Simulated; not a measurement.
# TeH₂ with CS₂: structure and interaction energy, part 2 of 4

Gaussian basis. The steps go on from the part before.

## (5) r2SCAN-D4/def2-TZVPPD

The inputs:

ab/in.yaml

```yaml
crystal:
  periodic: [false, false, false]
  atoms:
    - {symbol: Te, position_ang: [0.021886, -0.861357, -1.719813]}
    - {symbol: H, position_ang: [-0.403120, -0.315530, -3.226488]}
    - {symbol: H, position_ang: [0.318199, 0.691853, -1.230956]}
    - {symbol: S, position_ang: [1.128617, -0.911410, 1.915724]}
    - {symbol: C, position_ang: [0.020136, 0.162012, 2.062292]}
    - {symbol: S, position_ang: [-1.085718, 1.234330, 2.199142]}
basis:
  gaussian: {orbitals: "def2-TZVPPD.json"}
hamiltonian: {xc: r2scan, dispersion: d4}
```

a/in.yaml

```yaml
crystal:
  periodic: [false, false, false]
  atoms:
    - {symbol: Te, position_ang: [0.021886, -0.861357, -1.719813]}
    - {symbol: H, position_ang: [-0.403120, -0.315530, -3.226488]}
    - {symbol: H, position_ang: [0.318199, 0.691853, -1.230956]}
basis:
  gaussian:
    orbitals: "def2-TZVPPD.json"
    ghost_atoms:
      - {symbol: S, position_ang: [1.128617, -0.911410, 1.915724]}
      - {symbol: C, position_ang: [0.020136, 0.162012, 2.062292]}
      - {symbol: S, position_ang: [-1.085718, 1.234330, 2.199142]}
hamiltonian: {xc: r2scan, dispersion: d4}
```

b/in.yaml

```yaml
crystal:
  periodic: [false, false, false]
  atoms:
    - {symbol: S, position_ang: [1.128617, -0.911410, 1.915724]}
    - {symbol: C, position_ang: [0.020136, 0.162012, 2.062292]}
    - {symbol: S, position_ang: [-1.085718, 1.234330, 2.199142]}
basis:
  gaussian:
    orbitals: "def2-TZVPPD.json"
    ghost_atoms:
      - {symbol: Te, position_ang: [0.021886, -0.861357, -1.719813]}
      - {symbol: H, position_ang: [-0.403120, -0.315530, -3.226488]}
      - {symbol: H, position_ang: [0.318199, 0.691853, -1.230956]}
hamiltonian: {xc: r2scan, dispersion: d4}
```

One command serves all of them, each in its own folder.

Command:

```sh
$ dft run in.yaml --threads 4 --pin off --events-out ev --progress --plain --max-ram 9574MiB
```

Output in ab, cut to the lines that bear on the results:

```text
Functional definition: r2SCAN
  name "r2SCAN"
  cite "Furness, Kaplan, Ning, Perdew & Sun, J. Phys. Chem. Lett. 11, 8208 (2020) doi:10.1021/acs.jpclett.0c02405"
  cite "Furness, Kaplan, Ning, Perdew & Sun, J. Phys. Chem. Lett. 11, 9248 (2020) doi:10.1021/acs.jpclett.0c03077"
  parent r2scan
[...]
1377 factors; their error is unknown
[...]
mean field -30035.29781160 eV, -1103.7768359201 hartree, gradient 7.5e-5 eV, S^2 0.000000; 0 other end points of the search recorded, 0 dependent functions left out
reference -30035.29783514 eV, -1103.7768367853 hartree; 32, 32 occupied and 200, 200 virtual orbitals, 1377 factors
Total energy: -30035.34210047 eV, -1103.7784635062 hartree
```

Log of a, cut to the lines that bear on the results:

```text
[... 5 set-up lines as earlier in the session ...]
[...]
1353 factors; their error is unknown
[...]
mean field -7328.40135640 eV, -269.3137824790 hartree, gradient 5.1e-5 eV, S^2 0.000000; 0 other end points of the search recorded, 0 dependent functions left out
reference -7328.40137078 eV, -269.3137830074 hartree; 13, 13 occupied and 219, 219 virtual orbitals, 1353 factors
Total energy: -7328.40637678 eV, -269.3139669743 hartree
```

b printed, cut to the lines that bear on the results:

```text
[... 5 set-up lines as earlier in the session ...]
[...]
1244 factors; their error is unknown
[...]
mean field -22706.85076408 eV, -834.4613743236 hartree, gradient 5.0e-5 eV, S^2 0.000000; 0 other end points of the search recorded, 0 dependent functions left out
reference -22706.85078604 eV, -834.4613751308 hartree; 19, 19 occupied and 213, 213 virtual orbitals, 1244 factors
Total energy: -22706.86679937 eV, -834.4619636096 hartree
```

They took 3.1 s (ab), 1.6 s (a), 2.4 s (b) on 4 threads of Intel Xeon Platinum 8375C at 2.90GHz, shared host.

E(ab) − E(a) − E(b) = -69 meV.

## (6) PBE0-D4/def2-TZVPPD

Edit ab/in.yaml of step 5 so:

```diff
@@ -11,2 +11,3 @@
   gaussian: {orbitals: "def2-TZVPPD.json"}
-hamiltonian: {xc: r2scan, dispersion: d4}
+hamiltonian: {xc: pbe0, dispersion: d4}
+output: {orbitals: {seedname: orbitals}}
```

Edit a/in.yaml of step 5 so:

```diff
@@ -13,2 +13,2 @@
       - {symbol: S, position_ang: [-1.085718, 1.234330, 2.199142]}
-hamiltonian: {xc: r2scan, dispersion: d4}
+hamiltonian: {xc: pbe0, dispersion: d4}
```

Edit b/in.yaml of step 5 so:

```diff
@@ -13,2 +13,2 @@
       - {symbol: H, position_ang: [0.318199, 0.691853, -1.230956]}
-hamiltonian: {xc: r2scan, dispersion: d4}
+hamiltonian: {xc: pbe0, dispersion: d4}
```

The same command starts each run, in its folder.

Command:

```sh
$ dft run in.yaml --threads 4 --pin off --events-out ev --progress --plain --max-ram 9574MiB
```

Log of ab, cut to the lines that bear on the results:

```text
[... 5 set-up lines as earlier in the session ...]
[...]
1481 factors; their error is unknown
[...]
mean field -30025.76756923 eV, -1103.4266059729 hartree, gradient 5.7e-5 eV, S^2 0.000000; 0 other end points of the search recorded, 0 dependent functions left out
reference -30025.76762061 eV, -1103.4266078610 hartree; 32, 32 occupied and 200, 200 virtual orbitals, 1481 factors
Total energy: -30025.92664770 eV, -1103.4324519990 hartree
```

Output in a, cut to the lines that bear on the results:

```text
[... 5 set-up lines as earlier in the session ...]
[...]
1381 factors; their error is unknown
[...]
mean field -7325.83322283 eV, -269.2194053111 hartree, gradient 2.6e-5 eV, S^2 0.000000; 0 other end points of the search recorded, 0 dependent functions left out
reference -7325.83325759 eV, -269.2194065884 hartree; 13, 13 occupied and 219, 219 virtual orbitals, 1381 factors
Total energy: -7325.85287195 eV, -269.2201274029 hartree
```

Log of b, cut to the lines that bear on the results:

```text
[... 5 set-up lines as earlier in the session ...]
[...]
1320 factors; their error is unknown
[...]
mean field -22699.91919589 eV, -834.2066438911 hartree, gradient 7.8e-5 eV, S^2 0.000000; 0 other end points of the search recorded, 0 dependent functions left out
reference -22699.91924146 eV, -834.2066455657 hartree; 19, 19 occupied and 213, 213 virtual orbitals, 1320 factors
Total energy: -22699.98382114 eV, -834.2090188253 hartree
```

Wall times: 2.3 s (ab), 1.4 s (a), 1.6 s (b) on 4 threads of Intel Xeon Platinum 8375C at 2.90GHz, shared host; peak memory 0.66 GiB.

Interaction energy, ab − a − b: -90 meV.

Fields of ab:

Orbitals, density, ELF and potential are computed afterwards from the orbital file.

Frontier orbitals at PBE0-D4/def2-TZVPPD, with the share of their density that lies nearest to each atom:

```csv
orbital,energy (eV),lies on
HOMO-1,-7.94,"S4, S6 about 46 % each; C5 6 %"
HOMO,-6.52,"Te1 76 %; H2, H3 about 11 % each"
LUMO,-2.17,"C5 38 %; S4, S6 about 30 % each"
```

ELF in a plane through or near 4 of the atoms.

Ten even steps from ' ' (0.00) to '@' (1.00):
```
                                                        
                                                        
                                  ..::....              
                              ..--++****++==::          
                              --**%%%%%%%%##++::        
                              ==##@@++::**%%##==..      
        --**++--....::::      --##%%--==..%%%%++..      
      --%%@@@@##----==++--    ..++##--==::%%##==..      
      **@@@@@@@@++==++**++..    ==##%%####**==::        
    ..##@@@@@@%%::::::++++..    ==**--==##==::          
      ++%%@@@@++--##**::==..  ..++**--::**--            
      ..==****--==++**--==    ::**##%%%%**--            
        ..--++++--==--====    **##==::****==..          
          ::**%%##****##==  ..##%%::----%%**--          
          ::**%%@@@@%%##::  ::##@@++--##%%##==          
          ..==##%%%%##++    ..**%%%%%%%%%%**--          
            ..==++**==..      --++**####**--..          
                ....            ..::----::              
                                                        
                                                        
```
The map spans 11.7 Å across and 8.3 Å up, centred on the molecule. Atoms in the plane (x, y in Å): Te1 (-1.8, -0.5), H2 (-3.2, 0.3), C5 (2.1, -0.1), S6 (2.3, 1.5).

log10 of the density (e/Å³) in the same plane.

Ten even steps from '0' (-4.0) to '9' (2.1):
```
0000000000000000000100000000
0000000000000001122221100000
0000000000000011233332210000
0000000001111112344444321000
0000011111111223455655432100
0001122222222233566765432111
0011233333333334568976532111
0012344444444334567866532111
0023456555554434566665432111
0123456666665434567765432111
0023456678865444567765321000
0012345688865444566654321000
0012345567765445666654321000
0011234556654445678654321000
0001233455544345667654321000
0001123344433334566554321000
0000112233322223455443210000
0000011222221122333332110000
0000000111110011222221100000
0000000000000000011110000000
```
The map spans 11.7 Å across and 8.3 Å up, centred on the molecule. Atoms in the plane (x, y in Å): Te1 (-1.8, -0.5), H2 (-3.2, 0.3), C5 (2.1, -0.1), S6 (2.3, 1.5).

On the surface of density 0.002 e/bohr³ the electrostatic potential runs from -0.63 to 1.02 V.

## (7) B3LYP-D4/def2-TZVPPD

Edit ab/in.yaml of step 6 so:

```diff
@@ -11,3 +11,2 @@
   gaussian: {orbitals: "def2-TZVPPD.json"}
-hamiltonian: {xc: pbe0, dispersion: d4}
-output: {orbitals: {seedname: orbitals}}
+hamiltonian: {xc: {name: B3LYP}, dispersion: d4}
```

Edit a/in.yaml of step 6 so:

```diff
@@ -13,2 +13,2 @@
       - {symbol: S, position_ang: [-1.085718, 1.234330, 2.199142]}
-hamiltonian: {xc: pbe0, dispersion: d4}
+hamiltonian: {xc: {name: B3LYP}, dispersion: d4}
```

Edit b/in.yaml of step 6 so:

```diff
@@ -13,2 +13,2 @@
       - {symbol: H, position_ang: [0.318199, 0.691853, -1.230956]}
-hamiltonian: {xc: pbe0, dispersion: d4}
+hamiltonian: {xc: {name: B3LYP}, dispersion: d4}
```

One command serves all of them, each in its own folder.

Command:

```sh
$ dft run in.yaml --threads 4 --pin off --events-out ev --progress --plain --max-ram 9574MiB
```

Output in ab, cut to the lines that bear on the results:

```text
Functional definition: B3LYP
  name "B3LYP"
  cite "Stephens, Devlin, Chabalowski & Frisch, J. Phys. Chem. 98, 11623 (1994) doi:10.1021/j100096a001"
  cite "Becke, Phys. Rev. A 38, 3098 (1988) doi:10.1103/PhysRevA.38.3098"
  cite "Lee, Yang & Parr, Phys. Rev. B 37, 785 (1988) doi:10.1103/PhysRevB.37.785"
  cite "Vosko, Wilk & Nusair, Can. J. Phys. 58, 1200 (1980) doi:10.1139/p80-159"
[...]
1457 factors; their error is unknown
[...]
mean field -30037.90036279 eV, -1103.8724779123 hartree, gradient 5.9e-5 eV, S^2 0.000000; 0 other end points of the search recorded, 0 dependent functions left out
reference -30037.90067665 eV, -1103.8724894467 hartree; 32, 32 occupied and 200, 200 virtual orbitals, 1457 factors
Total energy: -30038.19699809 eV, -1103.8833790586 hartree
```

a printed, cut to the lines that bear on the results:

```text
[... 6 set-up lines as earlier in the session ...]
[...]
1381 factors; their error is unknown
[...]
mean field -7328.20424536 eV, -269.3065387816 hartree, gradient 3.0e-5 eV, S^2 0.000000; 0 other end points of the search recorded, 0 dependent functions left out
reference -7328.20447753 eV, -269.3065473138 hartree; 13, 13 occupied and 219, 219 virtual orbitals, 1381 factors
Total energy: -7328.24402930 eV, -269.3080008144 hartree
```

Log of b, cut to the lines that bear on the results:

```text
[... 6 set-up lines as earlier in the session ...]
[...]
1296 factors; their error is unknown
[...]
mean field -22709.72521335 eV, -834.5670083858 hartree, gradient 2.3e-5 eV, S^2 0.000000; 0 other end points of the search recorded, 0 dependent functions left out
reference -22709.72548205 eV, -834.5670182605 hartree; 19, 19 occupied and 213, 213 virtual orbitals, 1296 factors
Total energy: -22709.85400968 eV, -834.5717415639 hartree
```

Times: 2.5 s (ab), 1.6 s (a), 1.8 s (b) on 4 threads of Intel Xeon Platinum 8375C at 2.90GHz, shared host; peak memory 0.52 GiB.

E(ab) − E(a) − E(b) = -99 meV.

## (8) wB97X-V/def2-TZVPPD

The same edit goes into each in.yaml of step 7 (ab, a, b):

```diff
-hamiltonian: {xc: {name: B3LYP}, dispersion: d4}
+hamiltonian: {xc: {name: wB97X-V}}
```

Each run has its own folder and the same command.

Command:

```sh
$ dft run in.yaml --threads 4 --pin off --events-out ev --progress --plain --max-ram 9574MiB
```

ab printed, cut to the lines that bear on the results:

```text
Functional definition: wB97X-V
  name "wB97X-V"
  cite "Mardirossian & Head-Gordon, Phys. Chem. Chem. Phys. 16, 9904 (2014) doi:10.1039/C3CP54374A"
  cite "Becke, J. Chem. Phys. 107, 8554 (1997) doi:10.1063/1.475007"
  cite "Vydrov & Van Voorhis, J. Chem. Phys. 133, 244103 (2010) doi:10.1063/1.3521275"
[...]
      + integral(e_c_pw_opposite_spin*poly(b97_u_opposite, cos0, cos1)) + vv10(b, c)
1444 factors; their error is unknown
328 factors; integrals over basis functions are off by at most 5.0e-5 eV
[...]
mean field -30030.04585054 eV, -1103.5838299114 hartree, gradient 7.5e-5 eV, S^2 0.000000; 0 other end points of the search recorded, 0 dependent functions left out
reference -30030.04584740 eV, -1103.5838297958 hartree; 32, 32 occupied and 200, 200 virtual orbitals, 1444 factors
Total energy: -30030.04584740 eV, -1103.5838297958 hartree
```

a printed, cut to the lines that bear on the results:

```text
[... 5 set-up lines as earlier in the session ...]
[...]
      + integral(e_c_pw_opposite_spin*poly(b97_u_opposite, cos0, cos1)) + vv10(b, c)
1378 factors; their error is unknown
320 factors; integrals over basis functions are off by at most 5.2e-5 eV
[...]
mean field -7325.16245567 eV, -269.1947550723 hartree, gradient 8.1e-6 eV, S^2 0.000000; 0 other end points of the search recorded, 0 dependent functions left out
reference -7325.16245358 eV, -269.1947549957 hartree; 13, 13 occupied and 219, 219 virtual orbitals, 1378 factors
Total energy: -7325.16245358 eV, -269.1947549957 hartree
```

b printed, cut to the lines that bear on the results:

```text
[... 5 set-up lines as earlier in the session ...]
[...]
      + integral(e_c_pw_opposite_spin*poly(b97_u_opposite, cos0, cos1)) + vv10(b, c)
1286 factors; their error is unknown
291 factors; integrals over basis functions are off by at most 4.0e-5 eV
[...]
mean field -22704.81120259 eV, -834.3864218214 hartree, gradient 5.9e-5 eV, S^2 0.000000; 0 other end points of the search recorded, 0 dependent functions left out
reference -22704.81119975 eV, -834.3864217171 hartree; 19, 19 occupied and 213, 213 virtual orbitals, 1286 factors
Total energy: -22704.81119975 eV, -834.3864217171 hartree
```

Wall times: 5.5 s (ab), 3.8 s (a), 3.9 s (b) on 4 threads of Intel Xeon Platinum 8375C at 2.90GHz, shared host; peak memory 0.66 GiB.

Interaction energy, ab − a − b: -72 meV.

## (9) wB97M-V/def2-TZVPPD

The same edit goes into each in.yaml of step 8 (ab, a, b):

```diff
-hamiltonian: {xc: {name: wB97X-V}}
+hamiltonian: {xc: {name: wB97M-V}}
```

One command serves all of them, each in its own folder.

Command:

```sh
$ dft run in.yaml --threads 4 --pin off --events-out ev --progress --plain --max-ram 9574MiB
```

ab printed, cut to the lines that bear on the results:

```text
Functional definition: wB97M-V
  name "wB97M-V"
  cite "Mardirossian & Head-Gordon, J. Chem. Phys. 144, 214110 (2016) doi:10.1063/1.4952647"
[... 2 set-up lines as earlier in the session ...]
  # Of w^i u^j: cxij and so on, Table III.
[...]
  gx(w, u) = 1 - cx + cx01*u + cx10*w
[...]
      + integral(e_c_pw_mod_opposite_spin*gos(b97_w_opposite, b97_u_opposite)) + vv10(b, c)
1402 factors; their error is unknown
328 factors; integrals over basis functions are off by at most 5.0e-5 eV
[...]
mean field -30031.93217638 eV, -1103.6531511071 hartree, gradient 6.0e-5 eV, S^2 0.000000; 0 other end points of the search recorded, 0 dependent functions left out
reference -30031.93226401 eV, -1103.6531543276 hartree; 32, 32 occupied and 200, 200 virtual orbitals, 1402 factors
Total energy: -30031.93226401 eV, -1103.6531543276 hartree
```

Output in a, cut to the lines that bear on the results:

```text
[... 5 set-up lines as earlier in the session ...]
  # Of w^i u^j: cxij and so on, Table III.
[...]
  gx(w, u) = 1 - cx + cx01*u + cx10*w
[...]
      + integral(e_c_pw_mod_opposite_spin*gos(b97_w_opposite, b97_u_opposite)) + vv10(b, c)
1378 factors; their error is unknown
320 factors; integrals over basis functions are off by at most 5.2e-5 eV
[...]
mean field -7324.57179270 eV, -269.1730486086 hartree, gradient 3.7e-5 eV, S^2 0.000000; 0 other end points of the search recorded, 0 dependent functions left out
reference -7324.57185192 eV, -269.1730507850 hartree; 13, 13 occupied and 219, 219 virtual orbitals, 1378 factors
Total energy: -7324.57185192 eV, -269.1730507850 hartree
```

Output in b, cut to the lines that bear on the results:

```text
[... 5 set-up lines as earlier in the session ...]
  # Of w^i u^j: cxij and so on, Table III.
[...]
  gx(w, u) = 1 - cx + cx01*u + cx10*w
[...]
      + integral(e_c_pw_mod_opposite_spin*gos(b97_w_opposite, b97_u_opposite)) + vv10(b, c)
1244 factors; their error is unknown
291 factors; integrals over basis functions are off by at most 4.0e-5 eV
[...]
mean field -22707.28480863 eV, -834.4773251666 hartree, gradient 2.2e-5 eV, S^2 0.000000; 0 other end points of the search recorded, 0 dependent functions left out
reference -22707.28488660 eV, -834.4773280322 hartree; 19, 19 occupied and 213, 213 virtual orbitals, 1244 factors
Total energy: -22707.28488660 eV, -834.4773280322 hartree
```

Times: 6 s (ab), 3.9 s (a), 4.1 s (b) on 4 threads of Intel Xeon Platinum 8375C at 2.90GHz, shared host; peak memory 0.68 GiB.

Interaction energy, ab − a − b: -76 meV.

## (10) B2PLYP/def2-TZVPPD

The same edit goes into each in.yaml of step 9 (ab, a, b):

```diff
-hamiltonian: {xc: {name: wB97M-V}}
+hamiltonian: {xc: {name: B2PLYP}}
```

One command serves all of them, each in its own folder.

Command:

```sh
$ dft run in.yaml --threads 4 --pin off --events-out ev --progress --plain --max-ram 9574MiB
```

ab printed, cut to the lines that bear on the results:

```text
Functional definition: B2PLYP
  name "B2PLYP"
  cite "Grimme, J. Chem. Phys. 124, 034108 (2006) doi:10.1063/1.2148954"
[... 2 set-up lines as earlier in the session ...]
[...]
1529 factors; integrals over basis functions are off by at most 8.5e-4 eV
[...]
mean field -30013.20727080 eV, -1102.9650235195 hartree, gradient 8.4e-7 eV, S^2 0.000000; 0 other end points of the search recorded, 0 dependent functions left out
15 core orbitals not correlated: weight in the atoms' cores, before any rotation towards them, 1.000 or more for the frozen orbitals, at most 0.000 for the correlated occupied ones
reference -30013.20746643 eV, -1102.9650307087 hartree; 17, 17 occupied and 200, 200 virtual orbitals, 1529 factors
second order -32.50790594 eV of doubles, -0.00000000 eV of singles
Total energy: -30021.98460104 eV, -1103.2875844561 hartree
```

Output in a, cut to the lines that bear on the results:

```text
[... 5 set-up lines as earlier in the session ...]
[...]
1531 factors; integrals over basis functions are off by at most 8.4e-4 eV
[...]
mean field -7316.64493528 eV, -268.8817419714 hartree, gradient 2.1e-6 eV, S^2 0.000000; 0 other end points of the search recorded, 0 dependent functions left out
4 core orbitals not correlated: weight in the atoms' cores, before any rotation towards them, 1.000 or more for the frozen orbitals, at most 0.000 for the correlated occupied ones
reference -7316.64507898 eV, -268.8817472524 hartree; 9, 9 occupied and 219, 219 virtual orbitals, 1531 factors
second order -15.18040280 eV of doubles, -0.00000000 eV of singles
Total energy: -7320.74378774 eV, -269.0323720210 hartree
```

Log of b, cut to the lines that bear on the results:

```text
[... 5 set-up lines as earlier in the session ...]
[...]
1359 factors; integrals over basis functions are off by at most 9.5e-4 eV
[...]
mean field -22696.59739817 eV, -834.0845700766 hartree, gradient 4.0e-6 eV, S^2 0.000000; 0 other end points of the search recorded, 0 dependent functions left out
11 core orbitals not correlated: weight in the atoms' cores, before any rotation towards them, 1.000 or more for the frozen orbitals, at most 0.000 for the correlated occupied ones
reference -22696.59756504 eV, -834.0845762088 hartree; 8, 8 occupied and 213, 213 virtual orbitals, 1359 factors
second order -17.12516830 eV of doubles, -0.00000000 eV of singles
Total energy: -22701.22136048 eV, -834.2544975571 hartree
```

Times: 4.5 s (ab), 3.3 s (a), 3.6 s (b) on 4 threads of Intel Xeon Platinum 8375C at 2.90GHz, shared host; peak memory 0.65 GiB.

Interaction energy, ab − a − b: -19 meV.

## (11) BLYP-D4/def2-TZVPPD

Each input of step 10 (ab, a, b) changes in the same lines:

```diff
-hamiltonian: {xc: {name: B2PLYP}}
+hamiltonian: {xc: {name: BLYP}, dispersion: d4}
```

The same command starts each run, in its folder.

Command:

```sh
$ dft run in.yaml --threads 4 --pin off --events-out ev --progress --plain --max-ram 9574MiB
```

ab printed, cut to the lines that bear on the results:

```text
Functional definition: BLYP
  name "BLYP"
[... 2 set-up lines as earlier in the session ...]
[...]
1377 factors; their error is unknown
[...]
mean field -30032.93204537 eV, -1103.6898956150 hartree, gradient 6.2e-5 eV, S^2 0.000000; 0 other end points of the search recorded, 0 dependent functions left out
reference -30032.93246196 eV, -1103.6899109241 hartree; 32, 32 occupied and 200, 200 virtual orbitals, 1377 factors
Total energy: -30033.31358274 eV, -1103.7039168547 hartree
```

a printed, cut to the lines that bear on the results:

```text
[... 4 set-up lines as earlier in the session ...]
[...]
1353 factors; their error is unknown
[...]
mean field -7324.13161114 eV, -269.1568722347 hartree, gradient 3.2e-5 eV, S^2 0.000000; 0 other end points of the search recorded, 0 dependent functions left out
reference -7324.13193083 eV, -269.1568839831 hartree; 13, 13 occupied and 219, 219 virtual orbitals, 1353 factors
Total energy: -7324.18723162 eV, -269.1589162497 hartree
```

Output in b, cut to the lines that bear on the results:

```text
[... 4 set-up lines as earlier in the session ...]
[...]
1244 factors; their error is unknown
[...]
mean field -22708.85258870 eV, -834.5349400216 hartree, gradient 3.9e-5 eV, S^2 0.000000; 0 other end points of the search recorded, 0 dependent functions left out
reference -22708.85294348 eV, -834.5349530596 hartree; 19, 19 occupied and 213, 213 virtual orbitals, 1244 factors
Total energy: -22709.02575781 eV, -834.5413038689 hartree
```

Times: 1.9 s (ab), 1.4 s (a), 1.8 s (b) on 4 threads of Intel Xeon Platinum 8375C at 2.90GHz, shared host.

Interaction energy, ab − a − b: -101 meV.

(Continued in part 3 of 4.)
